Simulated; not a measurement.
# In2SbAs: W on a In site

What does W on a In site do to the electrons of In2SbAs? The defect is relaxed in a supercell and its densities are compared with the perfect crystal's.

Computed with an electronic-structure code (DFT PBE, scalar-relativistic, plane waves, PAW, unless a step's input says otherwise).

**1. The starting structure**

The structure is trigonal, space group R3m (No. 160). The conventional cell has a = 4.540 Å, b = 4.540 Å, c = 22.204 Å, α = 90.00°, β = 90.00°, γ = 120.00°. In (site symmetry 3m) is surrounded by 1 As at 2.67 Å and 3 Sb at 2.82 Å. In (site symmetry 3m) has 3 As at 2.74 Å and 1 Sb at 2.88 Å as nearest neighbours. Sb (site symmetry 3m) is surrounded by 4 In at 2.82 to 2.88 Å. As (site symmetry 3m) has 4 In at 2.67 to 2.74 Å as nearest neighbours.

As a file:

```cif
data_structure
_symmetry_space_group_name_H-M 'P 1'
_symmetry_Int_Tables_number 1
_cell_length_a 9.0793
_cell_length_b 15.0330
_cell_length_c 15.7259
_cell_angle_alpha 95.001
_cell_angle_beta 90.000
_cell_angle_gamma 98.684
_cell_volume 2113.54
loop_
_atom_site_label
_atom_site_type_symbol
_atom_site_fract_x
_atom_site_fract_y
_atom_site_fract_z
_atom_site_occupancy
In1 In 0.62684 0.50737 0.87561 1
In2 In 0.12684 0.50737 0.87561 1
In3 In 0.37684 0.50737 0.62561 1
In4 In 0.25184 0.00737 0.75061 1
In5 In 0.87684 0.50737 0.62561 1
In6 In 0.75184 0.00737 0.75061 1
In7 In 0.12684 0.50737 0.37561 1
In8 In 0.00184 0.00737 0.50061 1
In9 In 0.62684 0.50737 0.37561 1
In10 In 0.50184 0.00737 0.50061 1
In11 In 0.87684 0.50737 0.12561 1
In12 In 0.75184 0.00737 0.25061 1
In13 In 0.37684 0.50737 0.12561 1
In14 In 0.25184 0.00737 0.25061 1
In15 In 0.50184 0.00737 0.00061 1
In16 In 0.00184 0.00737 0.00061 1
In17 In 0.81068 0.24270 0.93689 1
In18 In 0.31068 0.24270 0.93689 1
In19 In 0.56068 0.24270 0.68689 1
In20 In 0.43568 0.74270 0.81189 1
In21 In 0.06068 0.24270 0.68689 1
In22 In 0.93568 0.74270 0.81189 1
In23 In 0.31068 0.24270 0.43689 1
In24 In 0.18568 0.74270 0.56189 1
In25 In 0.81068 0.24270 0.43689 1
In26 In 0.68568 0.74270 0.56189 1
In27 In 0.06068 0.24270 0.18689 1
In28 In 0.93568 0.74270 0.31189 1
In29 In 0.56068 0.24270 0.18689 1
In30 In 0.43568 0.74270 0.31189 1
In31 In 0.68568 0.74270 0.06189 1
In32 In 0.18568 0.74270 0.06189 1
Sb1 Sb 0.85926 0.43704 0.95309 1
Sb2 Sb 0.35926 0.43704 0.95309 1
Sb3 Sb 0.60926 0.43704 0.70309 1
Sb4 Sb 0.48426 0.93704 0.82809 1
Sb5 Sb 0.10926 0.43703 0.70309 1
Sb6 Sb 0.98426 0.93704 0.82809 1
Sb7 Sb 0.35926 0.43703 0.45309 1
Sb8 Sb 0.23426 0.93704 0.57809 1
Sb9 Sb 0.85926 0.43703 0.45309 1
Sb10 Sb 0.73426 0.93704 0.57809 1
Sb11 Sb 0.10926 0.43703 0.20309 1
Sb12 Sb 0.98426 0.93704 0.32809 1
Sb13 Sb 0.60926 0.43703 0.20309 1
Sb14 Sb 0.48426 0.93703 0.32809 1
Sb15 Sb 0.73426 0.93704 0.07809 1
Sb16 Sb 0.23426 0.93704 0.07809 1
As1 As 0.67197 0.68790 0.89066 1
As2 As 0.17197 0.68790 0.89066 1
As3 As 0.42197 0.68790 0.64066 1
As4 As 0.29697 0.18790 0.76566 1
As5 As 0.92197 0.68790 0.64066 1
As6 As 0.79697 0.18790 0.76566 1
As7 As 0.17197 0.68790 0.39066 1
As8 As 0.04697 0.18790 0.51566 1
As9 As 0.67197 0.68790 0.39066 1
As10 As 0.54697 0.18790 0.51566 1
As11 As 0.92197 0.68790 0.14066 1
As12 As 0.79697 0.18790 0.26566 1
As13 As 0.42197 0.68790 0.14066 1
As14 As 0.29697 0.18790 0.26566 1
As15 As 0.54697 0.18790 0.01566 1
As16 As 0.04697 0.18790 0.01566 1
```

The runs take a perfect supercell of 64 atoms; the defect goes to fractional position (0.627, 0.507, 0.876).

**2. The perfect supercell**

Input file input.yaml:

```yaml
crystal:
  lattice:
    - [4.539666, 7.862931, 0.0]
    - [0.0, -2.620977, -14.802741]
    - [-13.618998, 7.862932, 0.0]
  atoms:
    - { symbol: In, position: [0.626842, 0.507368, 0.875614] }
    - { symbol: In, position: [0.126842, 0.507367, 0.875614] }
    - { symbol: In, position: [0.376842, 0.507367, 0.625614] }
    - { symbol: In, position: [0.251842, 0.007368, 0.750614] }
    - { symbol: In, position: [0.876842, 0.507367, 0.625614] }
    - { symbol: In, position: [0.751842, 0.007368, 0.750614] }
    - { symbol: In, position: [0.126842, 0.507367, 0.375614] }
    - { symbol: In, position: [0.001842, 0.007368, 0.500614] }
    - { symbol: In, position: [0.626842, 0.507367, 0.375614] }
    - { symbol: In, position: [0.501842, 0.007368, 0.500614] }
    - { symbol: In, position: [0.876842, 0.507367, 0.125614] }
    - { symbol: In, position: [0.751842, 0.007368, 0.250614] }
    - { symbol: In, position: [0.376842, 0.507367, 0.125614] }
    - { symbol: In, position: [0.251842, 0.007368, 0.250614] }
    - { symbol: In, position: [0.501842, 0.007368, 0.000614] }
    - { symbol: In, position: [0.001842, 0.007368, 0.000614] }
    - { symbol: In, position: [0.810675, 0.242701, 0.936892] }
    - { symbol: In, position: [0.310675, 0.242701, 0.936892] }
    - { symbol: In, position: [0.560675, 0.242701, 0.686892] }
    - { symbol: In, position: [0.435675, 0.7427, 0.811892] }
    - { symbol: In, position: [0.060675, 0.242701, 0.686892] }
    - { symbol: In, position: [0.935675, 0.7427, 0.811892] }
    - { symbol: In, position: [0.310675, 0.242701, 0.436892] }
    - { symbol: In, position: [0.185675, 0.7427, 0.561892] }
    - { symbol: In, position: [0.810675, 0.242701, 0.436892] }
    - { symbol: In, position: [0.685675, 0.7427, 0.561892] }
    - { symbol: In, position: [0.060675, 0.242701, 0.186892] }
    - { symbol: In, position: [0.935675, 0.7427, 0.311892] }
    - { symbol: In, position: [0.560675, 0.242701, 0.186892] }
    - { symbol: In, position: [0.435675, 0.7427, 0.311892] }
    - { symbol: In, position: [0.685675, 0.7427, 0.061892] }
    - { symbol: In, position: [0.185675, 0.7427, 0.061892] }
    - { symbol: Sb, position: [0.859259, 0.437036, 0.953086] }
    - { symbol: Sb, position: [0.359259, 0.437035, 0.953086] }
    - { symbol: Sb, position: [0.609259, 0.437035, 0.703086] }
    - { symbol: Sb, position: [0.484259, 0.937036, 0.828086] }
    - { symbol: Sb, position: [0.109259, 0.437035, 0.703086] }
    - { symbol: Sb, position: [0.984259, 0.937036, 0.828086] }
    - { symbol: Sb, position: [0.359259, 0.437035, 0.453086] }
    - { symbol: Sb, position: [0.234259, 0.937036, 0.578086] }
    - { symbol: Sb, position: [0.859259, 0.437035, 0.453086] }
    - { symbol: Sb, position: [0.734259, 0.937036, 0.578086] }
    - { symbol: Sb, position: [0.109259, 0.437035, 0.203086] }
    - { symbol: Sb, position: [0.984259, 0.937036, 0.328086] }
    - { symbol: Sb, position: [0.609259, 0.437035, 0.203086] }
    - { symbol: Sb, position: [0.484259, 0.937035, 0.328086] }
    - { symbol: Sb, position: [0.734259, 0.937036, 0.078086] }
    - { symbol: Sb, position: [0.234259, 0.937036, 0.078086] }
    - { symbol: As, position: [0.671974, 0.687896, 0.890658] }
    - { symbol: As, position: [0.171974, 0.687896, 0.890658] }
    - { symbol: As, position: [0.421974, 0.687896, 0.640658] }
    - { symbol: As, position: [0.296974, 0.187896, 0.765658] }
    - { symbol: As, position: [0.921974, 0.687897, 0.640658] }
    - { symbol: As, position: [0.796974, 0.187896, 0.765658] }
    - { symbol: As, position: [0.171974, 0.687896, 0.390658] }
    - { symbol: As, position: [0.046974, 0.187896, 0.515658] }
    - { symbol: As, position: [0.671974, 0.687896, 0.390658] }
    - { symbol: As, position: [0.546974, 0.187896, 0.515658] }
    - { symbol: As, position: [0.921974, 0.687896, 0.140658] }
    - { symbol: As, position: [0.796974, 0.187896, 0.265658] }
    - { symbol: As, position: [0.421974, 0.687896, 0.140658] }
    - { symbol: As, position: [0.296974, 0.187896, 0.265658] }
    - { symbol: As, position: [0.546974, 0.187896, 0.015658] }
    - { symbol: As, position: [0.046974, 0.187896, 0.015658] }
basis:
  ecutwfc: 420
  fft_grid_basis: typed
kpoints:
  mp_grid: { grid: [2, 1, 1] }
hamiltonian:
  xc: pbe
  pseudopotentials: { kind: paw }
scf:
  occupations: { method: gaussian, width: 0.05 }
output:
  forces: true
  stress: false
  eigenvalues: true
  bader: false
  write_density: true
  volumetric_format: npy
```

On the command line:

```
> dft run input.yaml --threads 8 --pin off --max-ram 16384MiB --backend cpu --events-out ev --progress --plain --runs-dir out
```

Standard output (excerpt; [...] marks lines left out):

```text
Warning: the atoms were moved onto the symmetric positions of the space group found under crystal.symmetry.tolerance 1.0e-5 (fractional; no operation is sought that the atoms, as they stand in a round, miss by more than twice it, and no atom is moved by as much as it), and the run uses [...]
Warning: RAYON_NUM_THREADS=8 ignored (pool sized by the plan → 8); use --threads N
[...]
Pseudopotentials: kind: paw
Pseudopotential: In, paw, valence charge 13, recommended cutoff 420 eV (normal), In.paw
Pseudopotential: Sb, paw, valence charge 15, recommended cutoff 420 eV (normal), Sb.paw
Pseudopotential: As, paw, valence charge 15, recommended cutoff 420 eV (normal), As.paw
Functional definition: PBE
[...]
Crystal: 64 atoms, lattice volume = 2113.540 Å³
[...]
SCF iter   8: F=-360590.404266 eV  HF=-360590.404266 eV  |F-HF|=1.86e-9  |Δ(HF+E_count)|=   2.02e-7  Δρ=7.81e-7  dr2=1.10e-8  ethr=1.12e-11  ⟨swp⟩=11.5  Hψ=5500  notcnv=0
[...]
SCF converged after 8 iterations
Free energy (F): -360590.404266 eV
[...]
E sigma→0 (E₀):  -360590.390166 eV
Entropy (-TS):   -0.028201 eV (-0.441 meV/atom)
Fermi energy:    6.857324 eV
[...]
--- Forces (eV/Å), atoms counted from 1 ---
  atom   1  In     0.02880435    -0.00666540    -0.10482795
  atom   2  In     0.02880435    -0.00666540    -0.10482795
  atom   3  In     0.02880435    -0.00666540    -0.10482795
  atom   4  In     0.02880435    -0.00666540    -0.10482795
  atom   5  In     0.02880435    -0.00666540    -0.10482795
  atom   6  In     0.02880435    -0.00666540    -0.10482795
  atom   7  In     0.02880435    -0.00666540    -0.10482795
  atom   8  In     0.02880435    -0.00666540    -0.10482795
[...]
--- Band table (eV) ---
[...]
```

Wall time 17 s (8 threads of Intel Xeon 6975P-C (Granite Rapids), shared host); peak memory 9.8 GiB.

**3. Relaxing the defect cell**

Atoms within 3.2 Å of the site are nudged at random by about 0.03 Å and given small starting moments, so that symmetry and spin can break.

input.yaml: that of step 2 with these lines changed.

```diff
@@ -6,3 +6,3 @@
   atoms:
-    - { symbol: In, position: [0.626842, 0.507368, 0.875614] }
+    - { symbol: W, position: [0.6239879222, 0.5047696507, 0.8781131614], spin: 0.5 }
     - { symbol: In, position: [0.126842, 0.507367, 0.875614] }
@@ -38,5 +38,5 @@
     - { symbol: In, position: [0.185675, 0.7427, 0.061892] }
-    - { symbol: Sb, position: [0.859259, 0.437036, 0.953086] }
-    - { symbol: Sb, position: [0.359259, 0.437035, 0.953086] }
-    - { symbol: Sb, position: [0.609259, 0.437035, 0.703086] }
+    - { symbol: Sb, position: [0.8617290058, 0.440079841, 0.9516570686], spin: 0.5 }
+    - { symbol: Sb, position: [0.3566247485, 0.4375429681, 0.9516195025], spin: 0.5 }
+    - { symbol: Sb, position: [0.6098710565, 0.4376507035, 0.7034750557], spin: 0.5 }
     - { symbol: Sb, position: [0.484259, 0.937036, 0.828086] }
@@ -54,3 +54,3 @@
     - { symbol: Sb, position: [0.234259, 0.937036, 0.078086] }
-    - { symbol: As, position: [0.671974, 0.687896, 0.890658] }
+    - { symbol: As, position: [0.6706539807, 0.6863453822, 0.8919580172], spin: 0.5 }
     - { symbol: As, position: [0.171974, 0.687896, 0.890658] }
@@ -70,2 +70,4 @@
     - { symbol: As, position: [0.046974, 0.187896, 0.015658] }
+magnetization:
+  spin_polarized: true
 basis:
@@ -83,5 +85,10 @@
   stress: false
-  eigenvalues: true
+  eigenvalues: false
   bader: false
-  write_density: true
+  write_density: false
   volumetric_format: npy
+  populations: true
+relax:
+  adjacent_minimum: "off"
+  max_steps: 30
+  f_tol: 0.05
```

On the command line:

```
> dft run input.yaml --threads 8 --pin off --max-ram 16384MiB --backend cpu --events-out ev --progress --plain --runs-dir out
```

Standard output:

```text
settings of this run that can trade accuracy for cost: output.eigenvalues: false. Do not mix this run's numbers with those of runs without the same settings; the input reference describes each key
Warning: RAYON_NUM_THREADS=8 ignored (pool sized by the plan → 8); use --threads N
Engine: dft, x86_64-unknown-linux-gnu
[... 1 set-up line as earlier in the session ...]
Pseudopotential: W, paw, valence charge 14, recommended cutoff 420 eV (normal), W.paw
[... 4 set-up lines as earlier in the session ...]
  parameter kappa = 0.804
  parameter beta = 0.06672455060314922
  exchange = pbe_x(kappa = kappa, mu = beta*pi^2/3)
  correlation = pbe_c(beta = beta)
Crystal: 64 atoms, lattice volume = 2113.540 Å³
Basis set: ecut = 420 eV, 41379 PW (Γ), exchange–correlation on 128×216×216 points (8 copies of the dense FFT grid, shifted against one another)
Bands: 540, of which v1, the nominal top of the filled ones, is band 449 counted from 1 (448 counted from 0)
Symmetry: 1 space group operations
Space group: P1 (ITA 1), of the structure as read, at distance tolerance 1.3e-4 Å
Magnetic group: BNS 1.1 (UNI 1), of the structure as read, at distance tolerance 1.3e-4 Å
k-points: 2
Non-local potential: W, projectors of the file, l = 0: 3, l = 1: 2, l = 2: 2, l = 3: 1
Non-local potential: In, projectors of the file, l = 0: 2, l = 1: 2, l = 2: 2, l = 3: 2
Non-local potential: Sb, projectors of the file, l = 0: 2, l = 1: 2, l = 2: 2, l = 3: 2
Non-local potential: As, projectors of the file, l = 0: 2, l = 1: 2, l = 2: 3, l = 3: 1
PAW form: soft (Blöchl's): semilocal exchange-correlation on the pseudo side does not see the compensation charge
PAW one-centre angular grid: W, 590 points (default); XC on 64 Gauss nodes
PAW one-centre angular grid: In, 590 points (default); XC on 64 Gauss nodes
PAW one-centre angular grid: Sb, 590 points (default); XC on 64 Gauss nodes
PAW one-centre angular grid: As, 590 points (default); XC on 64 Gauss nodes
Initial density: superposition of atomic densities (chi_scale 0.1, normalization cell, long waves kept (reshape's long-wave potential 0.23 eV rms))
Starting moments: Σ|m| = 2.5 μB on 5 of 64 sites
Initial wavefunctions: pseudopotential atomic-orbital guess
Functional: x = pbe(κ = 0.804, μ = 0.2195149727645171), c = pbe(β = 0.06672455060314922)
SCF iter   1: F=—  HF=-365378.954081 eV  |F-HF|=—  |Δ(HF+E_count)|=         —  Δρ=1.48e-2 (↑1.48e-2 ↓1.46e-2)  dr2=5.75e1  dr2_m=6.33e-2  M=0.647 μB ∫|m|=1.016 μB  β_m=0.30  ethr=3.10e-3  ⟨swp⟩=6.0  Hψ=7571  notcnv=0  defer=26
Mixer restart at iter 1: flushing history
preconditioner: auto → Kerker (q_TF=auto, 2.365 Å⁻¹)  [metal: Δε(μ)=0.024 eV  Ē_g=12.761 eV  σ=0.050 eV  W_gap=0.26  n_scr=474 (ndim 8)  ℏωp=19.3 eV  f_vac=0.027  D(μ)=16.31/eV (n_scr^D=58)]
spin=Collinear: Kerker preconditioning applied to the charge; magnetization (m = ρ↑ − ρ↓) channel mixes plain (no charge-response kernel on spin).
SCF iter   2: F=—  HF=-365376.711937 eV  |F-HF|=—  |Δ(HF+E_count)|=    2.24e0  Δρ=1.12e-2 (↑1.10e-2 ↓1.12e-2)  dr2=3.32e1  dr2_m=3.99e-2  M=0.884 μB ∫|m|=1.010 μB  β_m=0.65  ethr=3.10e-3  ⟨swp⟩=3.0  Hψ=2514  notcnv=0  defer=266
preconditioner: auto → Resta (q_TF=auto, 2.365 Å⁻¹)  ε∞=3.2  [insulator: Δε(μ)=0.120 eV  Ē_g=12.870 eV  σ=0.050 eV  W_gap=0.60  n_scr=474 (ndim 8)  ℏωp=19.3 eV  f_vac=0.031  D(μ)=16.64/eV (n_scr^D=58)  ε∞_Penn≈3.2]
spin=Collinear: Resta preconditioning applied to the charge; magnetization (m = ρ↑ − ρ↓) channel mixes plain (no charge-response kernel on spin).
SCF iter   3: F=—  HF=-365373.032234 eV  |F-HF|=—  |Δ(HF+E_count)|=    3.68e0  Δρ=4.98e-3 (↑4.98e-3 ↓3.24e-3)  dr2=5.77e0  dr2_m=3.94e-2  M=1.558 μB ∫|m|=1.578 μB  β_m=0.66  ethr=3.10e-3  ⟨swp⟩=3.8  Hψ=4001  notcnv=0  defer=341
[... 149 lines left out ...]
    - { symbol: Sb, position: [0.8581767213529696, 0.4357776600677943, 0.45365006097899274] }
    - { symbol: Sb, position: [0.7339813864963666, 0.9365247920444455, 0.5779878653879542] }
    - { symbol: Sb, position: [0.1100766270996383, 0.43736864924267715, 0.2010499004650711] }
    - { symbol: Sb, position: [0.9846373893978033, 0.9363885604378425, 0.3282341590610318] }
    - { symbol: Sb, position: [0.6092307991606568, 0.43583999701786774, 0.20376247278121568] }
    - { symbol: Sb, position: [0.4842096299787907, 0.9379704592704944, 0.3288132942587574] }
    - { symbol: Sb, position: [0.7344617277194239, 0.9367496483607075, 0.0772592594440862] }
    - { symbol: Sb, position: [0.23285085103172776, 0.9381808997068539, 0.078227201395164] }
    - { symbol: As, position: [0.6689960365240183, 0.6791600172021646, 0.8903048350761107] }
    - { symbol: As, position: [0.1712022178393061, 0.6881084353443576, 0.8914947241999452] }
    - { symbol: As, position: [0.42153553888167067, 0.687954985809118, 0.6399684648990004] }
    - { symbol: As, position: [0.29720720613925616, 0.18607934116704442, 0.7661110414559303] }
    - { symbol: As, position: [0.921551636060371, 0.6877734925370415, 0.6399631548510525] }
    - { symbol: As, position: [0.7969406021466482, 0.1870988784454868, 0.7657436513956317] }
    - { symbol: As, position: [0.17158684629829424, 0.6881455729245333, 0.39063883378234926] }
    - { symbol: As, position: [0.046594321342527376, 0.187175003031937, 0.5154703846673422] }
    - { symbol: As, position: [0.6715221894672414, 0.6885705932941533, 0.39068720461850537] }
    - { symbol: As, position: [0.5470872955963951, 0.18935683914346366, 0.5167744863288223] }
    - { symbol: As, position: [0.9220199632612465, 0.6885836143430665, 0.1412382313655723] }
    - { symbol: As, position: [0.7968829225981964, 0.18706978517387177, 0.26532596030353317] }
    - { symbol: As, position: [0.4210475848484568, 0.6896643240684744, 0.14134163675711106] }
    - { symbol: As, position: [0.29621950346156223, 0.18825880050832666, 0.26576284096639485] }
    - { symbol: As, position: [0.5471555090311004, 0.18796382683812884, 0.015889198980588992] }
    - { symbol: As, position: [0.046643244107473184, 0.19126671631144945, 0.014719604892566063] }
--- Löwdin populations: 64 sites ---
  site symbol       q [e]    m [muB]
     0      W     13.6303     1.5677
     1     In     12.9749     0.0677
     2     In     12.9690     0.0390
     3     In     12.9600     0.0041
     4     In     12.9668     0.0340
     5     In     12.9606     0.0025
     6     In     12.9539     0.0077
     7     In     12.9589     0.0006
     8     In     12.9607     0.0030
     9     In     12.9584     0.0012
    10     In     12.9711     0.0320
    11     In     12.9601     0.0018
    12     In     12.9702     0.0328
    13     In     12.9605     0.0001
    14     In     12.9620     0.0022
    15     In     12.9609     0.0026
    16     In     12.7984     0.0239
    17     In     12.7962     0.0214
    18     In     12.7949     0.0242
    19     In     12.8068     0.0300
    20     In     12.7899    -0.0014
    21     In     12.8055     0.0327
    22     In     12.7912     0.0008
    23     In     12.7847     0.0040
    24     In     12.7904     0.0015
    25     In     12.7855    -0.0002
    26     In     12.7932     0.0009
    27     In     12.7867     0.0009
    28     In     12.7901    -0.0001
    29     In     12.7875     0.0011
    30     In     12.8060     0.0338
    31     In     12.7878     0.0002
    32     Sb     14.9791    -0.0521
    33     Sb     14.9774    -0.0508
    34     Sb     14.9819    -0.0473
    35     Sb     14.9447     0.0032
    36     Sb     14.9473     0.0515
    37     Sb     14.9466     0.0094
    38     Sb     14.9457     0.0076
    39     Sb     14.9528    -0.0003
    40     Sb     14.9447     0.0090
    41     Sb     14.9520     0.0001
    42     Sb     14.9409     0.0153
    43     Sb     14.9530     0.0006
    44     Sb     14.9461     0.0140
    45     Sb     14.9496    -0.0018
    46     Sb     14.9443     0.0084
    47     Sb     14.9513     0.0012
    48     As     15.2481    -0.0485
    49     As     15.2367     0.0176
    50     As     15.2362     0.0054
    51     As     15.2277     0.0112
    52     As     15.2351     0.0035
    53     As     15.2293     0.0079
    54     As     15.2355     0.0024
    55     As     15.2329     0.0004
    56     As     15.2341    -0.0011
    57     As     15.2269     0.0001
    58     As     15.2348     0.0052
    59     As     15.2295     0.0002
    60     As     15.2318     0.0047
    61     As     15.2322    -0.0008
    62     As     15.2283     0.0062
    63     As     15.2229     0.0041
  spilling = 0.001391 (of n_electrons = 897.000000)
settings of this run that can trade accuracy for cost: output.eigenvalues: false. Do not mix this run's numbers with those of runs without the same settings; the input reference describes each key
```

Wall time 2.6 min (8 threads of Intel Xeon 6975P-C (Granite Rapids), shared host); peak memory 11 GiB.

```tsv
step	energy from step 1 (eV)	largest force component (eV/Å)
1	0.000	1.532
2	-0.575	0.323
3	-0.603	0.071
4	-0.609	0.020
```

(Continued in part 2 of 3.)
